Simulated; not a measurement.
# Cl₂H₂O₂Si₂: trial inputs and their diagnosis

Aim: try 3 inputs for Cl₂H₂O₂Si₂ as typed, read how each ends, and find what has to change.

Computed with an electronic-structure code, Gaussian basis. Level: the settings change from run to run.

## Step 1: The geometry

The structure was relaxed beforehand with PBE0-D4 in a triple-zeta def2 set.

8 atoms, charge 0, spin multiplicity 1.

Atoms are counted from 1 here; the program's logs count them from 0.

Angles: Cl1–Si2–O3 113.9°, Cl1–Si2–Si4 124.7°, Cl1–Si2–O6 113.9°, Cl1–Si2–H7 108.6°, O3–Si2–Si4 45.1°, O3–Si2–O6 90.1°, O3–Si2–H7 114.8°, Si4–Si2–O6 45.1°, Si4–Si2–H7 126.7°, O6–Si2–H7 114.8°, Si2–O3–Si4 89.9°, Si2–Si4–O3 45.1°, Si2–Si4–Cl5 124.7°, Si2–Si4–O6 45.1°, Si2–Si4–H8 126.7°, O3–Si4–Cl5 113.9°, O3–Si4–O6 90.1°, O3–Si4–H8 114.8° and more.

Coordinates:

```
Cl    1.5862   -2.1031    0.9257
Si    0.9272   -0.2045    0.7057
O     0.7469    0.2671   -0.8825
Si   -0.8938    0.4336   -0.6423
Cl   -2.0150   -0.8412   -1.7402
O    -0.7119   -0.0271    0.9488
H     1.7698    0.6806    1.5191
H    -1.4093    1.7946   -0.8344
```

## Step 2: Try 1

File in.yaml:

```yaml
crystal:
  periodic: [false, false, false]
  atoms:
    - {symbol: Cl, position_ang: [3.040676, -3.958293, 1.794773]}
    - {symbol: Si, position_ang: [1.785187, -0.423500, 1.409762]}
    - {symbol: O, position_ang: [1.434889, 0.515499, -1.608882]}
    - {symbol: Si, position_ang: [-1.716561, 0.926550, -1.224855]}
    - {symbol: Cl, position_ang: [-3.857911, -1.625516, -3.297934]}
    - {symbol: O, position_ang: [-1.272767, -0.084913, 1.750347]}
    - {symbol: H, position_ang: [3.392638, 1.285426, 2.797533]}
    - {symbol: H, position_ang: [-2.717910, 3.470366, -1.582880]}
basis:
  gaussian: {orbitals: ANO-RCC-VTZP}
hamiltonian: {xc: {name: r2SCANh}}
output: {forces: true}
```

Started as:

```bash
$ dft run in.yaml --threads 4 --pin off --events-out ev --progress --plain --max-ram 10444MiB
```

Log:

```text
Functional definition: r2SCANh
  name "r2SCANh"
  cite "Bursch, Neugebauer, Ehlert & Grimme, J. Chem. Phys. 156, 134105 (2022) doi:10.1063/5.0086040"
  cite "Furness, Kaplan, Ning, Perdew & Sun, J. Phys. Chem. Lett. 11, 8208 (2020) doi:10.1021/acs.jpclett.0c02405"
  cite "Furness, Kaplan, Ning, Perdew & Sun, J. Phys. Chem. Lett. 11, 9248 (2020) doi:10.1021/acs.jpclett.0c03077"
  parent r2scan
  parameter a = 0.1
  parameter k0 = 0.174
  parameter k1 = 0.065
  parameter a1 = 4.9479
  exchange = (1 - a)*r2scan_x(k0 = k0, k1 = k1, a1 = a1) + a*exact_x
  correlation = r2scan_c
1874 factors; their error is unknown
mean field evaluation 1: about -44944.3297 eV, gradient 1.3e2 eV
mean field evaluation 2: about -43913.8346 eV, gradient 4.2e2 eV
mean field evaluation 4: about -44515.9847 eV, gradient 2.3e2 eV
mean field evaluation 8: about -45011.6166 eV, gradient 8.4e0 eV
mean field evaluation 16: about -45012.5190 eV, gradient 6.9e-2 eV
mean field evaluation 32: about -45012.5875 eV, gradient 1.3e-4 eV
mean field evaluation 64: about -45012.5660 eV, gradient 6.3e-1 eV
Error: SIGTERM received: run cancelled behind 89 evaluations of the mean field
```

Wall time 91 s (4 threads of Arm Neoverse V2, shared host).

Diagnosis: The run hit its time limit. The coordinates are in bohr but typed as ångström. The shortest distance is 2.73 Å (Si2–H7), against 1.47 Å in the relaxed molecule. Fix: take the coordinates from the file in ångström.

## Step 3: Try 2

File in.yaml:

```yaml
crystal:
  periodic: [false, false, false]
  atoms:
    - {symbol: Cl, position_ang: [1.586249, -2.103088, 0.925748]}
    - {symbol: Si, position_ang: [0.927169, -0.204513, 0.705694]}
    - {symbol: O, position_ang: [0.746864, 0.267111, -0.882457]}
    - {symbol: Si, position_ang: [-2.015003, -0.541195, -1.740207]}
    - {symbol: Cl, position_ang: [-2.015003, -0.841195, -1.740207]}
    - {symbol: O, position_ang: [-0.711907, -0.027084, 0.948846]}
    - {symbol: H, position_ang: [1.769785, 0.680612, 1.519091]}
    - {symbol: H, position_ang: [-1.409348, 1.794593, -0.834372]}
basis:
  gaussian: {orbitals: def2-SVPD}
total_charge: -1
magnetization: {spin_polarized: true, initial_magnetization: 1}
hamiltonian: {xc: {name: SVWN5}}
```

The command is unchanged.

Log (excerpt; [...] marks lines left out):

```text
Functional definition: SVWN5
  name "SVWN5"
  cite "Dirac, Proc. Camb. Phil. Soc. 26, 376 (1930) doi:10.1017/S0305004100016108"
  cite "Slater, Phys. Rev. 81, 385 (1951) doi:10.1103/PhysRev.81.385"
  cite "Vosko, Wilk & Nusair, Can. J. Phys. 58, 1200 (1980) doi:10.1139/p80-159"
[...]
1506 factors; their error is unknown
[...]
a density is far from that of the atoms, so the factors are made again for it
1586 factors; integrals over basis functions are off by at most 6.7e-4 eV
mean field -42276.79832716 eV, -1553.6436822800 hartree, gradient 3.3e-6 eV, S^2 1.752311; 0 other end points of the search recorded, 0 dependent functions left out
reference -42276.79837322 eV, -1553.6436839726 hartree; 41, 40 occupied and 123, 124 virtual orbitals, 1586 factors
Total energy: -42276.79837322 eV, -1553.6436839726 hartree
```

Run time: 18 s. Hardware: 4 threads of Arm Neoverse V2, shared host; peak memory 0.57 GiB.

What is wrong: It ended without an error, which proves nothing about the input. One atom was put on top of another. The shortest distance is 0.30 Å (Si4–Cl5), against 1.47 Å in the relaxed molecule. It also asks for charge -1 and multiplicity 2, another species or state than the molecule above. Its energy is no property of the relaxed molecule. Cure: restore the atom's position, and set charge and spin to those of the species named.

## Step 4: Try 3

File in.yaml:

```yaml
crystal:
  periodic: [false, false, false]
  atoms:
    - {symbol: Cl, position_ang: [1.596860, -1.999532, 0.997787]}
    - {symbol: Si, position_ang: [0.741874, -0.082742, 0.735565]}
    - {symbol: O, position_ang: [0.715831, 0.340192, -0.943329]}
    - {symbol: Si, position_ang: [-0.736333, 0.355701, -0.916611]}
    - {symbol: Cl, position_ang: [-2.235578, -0.598091, -1.644884]}
    - {symbol: O, position_ang: [-0.718084, -0.044885, 1.082216]}
    - {symbol: H, position_ang: [1.739552, 0.714783, 1.422070]}
    - {symbol: H, position_ang: [-1.114762, 1.819378, -0.936745]}
basis:
  gaussian: {orbitals: x2c-TZVPPall, nuclear_model: gaussian}
hamiltonian: {xc: {name: revPBE}}
relax: {f_tol: 0.0001, max_steps: 3}
output: {forces: true}
```

Launched as before.

Log:

```text
Functional definition: revPBE
  name "revPBE"
  cite "Zhang & Yang, Phys. Rev. Lett. 80, 890 (1998) doi:10.1103/PhysRevLett.80.890"
  cite "Perdew, Burke & Ernzerhof, Phys. Rev. Lett. 77, 3865 (1996) doi:10.1103/PhysRevLett.77.3865"
  parameter kappa = 1.245
  parameter beta = 0.06672455060314922
  exchange = pbe_x(kappa = kappa, mu = beta*pi^2/3)
  correlation = pbe_c(beta = beta)
1618 factors; their error is unknown
mean field evaluation 1: about -45027.1916 eV, gradient 8.6e1 eV
mean field evaluation 2: about -44957.9262 eV, gradient 1.9e2 eV
mean field evaluation 4: about -45037.5440 eV, gradient 2.9e1 eV
mean field evaluation 8: about -45038.9855 eV, gradient 1.8e-1 eV
mean field evaluation 16: about -45038.9575 eV, gradient 1.4e-3 eV
mean field -45038.95751441 eV, -1655.1511601526 hartree, gradient 1.2e-5 eV, S^2 0.000000; 0 other end points of the search recorded, 0 dependent functions left out
the calculation of the forces begins
reference -45038.95756380 eV, -1655.1511619676 hartree; 40, 40 occupied and 218, 218 virtual orbitals, 1618 factors
relax step   1: F+E_penalty+E_count = -45038.95751441 eV  Δ(F+E_penalty+E_count) = +0.000e0 eV  max|allowed force component| = 9.496e0 eV/Å  Δτ_max = 0.0000 Å  (31 SCF iters, accepted)
these checks for a lower state are left out or cut short: starts, cluster_reference, orbital_swaps, neighbouring_geometries, increment
1618 factors; their error is unknown
mean field -45040.53595109 eV, -1655.2091666308 hartree, gradient 1.8e-5 eV, S^2 0.000000; 0 other end points of the search recorded, 0 dependent functions left out
the calculation of the forces begins
reference -45040.53600127 eV, -1655.2091684749 hartree; 40, 40 occupied and 218, 218 virtual orbitals, 1618 factors
relax step   2: F+E_penalty+E_count = -45040.53595109 eV  Δ(F+E_penalty+E_count) = -1.578e0 eV  max|allowed force component| = 4.877e0 eV/Å  Δτ_max = 0.1078 Å  (37 SCF iters, accepted)
these checks for a lower state are left out or cut short: starts, cluster_reference, orbital_swaps, neighbouring_geometries, increment
1618 factors; their error is unknown
mean field evaluation 32: about -45041.4514 eV, gradient 1.1e-1 eV
mean field -45041.45137574 eV, -1655.2428078660 hartree, gradient 1.8e-5 eV, S^2 0.000000; 0 other end points of the search recorded, 0 dependent functions left out
the calculation of the forces begins
reference -45041.45142703 eV, -1655.2428097512 hartree; 40, 40 occupied and 218, 218 virtual orbitals, 1618 factors
relax step   3: F+E_penalty+E_count = -45041.45137574 eV  Δ(F+E_penalty+E_count) = -9.154e-1 eV  max|allowed force component| = 1.426e0 eV/Å  Δτ_max = 0.1953 Å  (37 SCF iters, accepted)
Error: geometry relaxation did not converge after 3 steps: max|allowed force component| = 1.43e0 eV/Å (threshold 1.0e-4). Raise `relax.max_steps` over both its present limit and 3, loosen `relax.f_tol`, or start from a geometry closer to equilibrium. Where this run's directory can be resumed (`checkpoint.write`), a resume goes on for up to `relax.max_steps` more
```

Wall time 9 s (4 threads of Arm Neoverse V2, shared host); peak memory 0.47 GiB.

What is wrong: It stopped unconverged. The relaxation is allowed too few steps for its threshold. The start was also shaken off the relaxed geometry, so there is far to go. To mend it, raise relax.max_steps.

## Step 5: Summary

| try | level | ended | cause | time |
| --- | --- | --- | --- | --- |
| 1 | r2SCANh/ANO-RCC-VTZP | timeout | the coordinates are in bohr but typed as ångström | 91 s |
| 2 | SVWN5/def2-SVPD | converged | one atom was put on top of another | 18 s |
| 3 | revPBE/x2c-TZVPPall | not converged | the relaxation is allowed too few steps for its threshold | 9 s |

**Reading.** 1 timeout, 1 converged, 1 not converged. The dangerous case is the input that converges on a wrong geometry, charge, spin, basis or grid: often only a look at the input shows it.
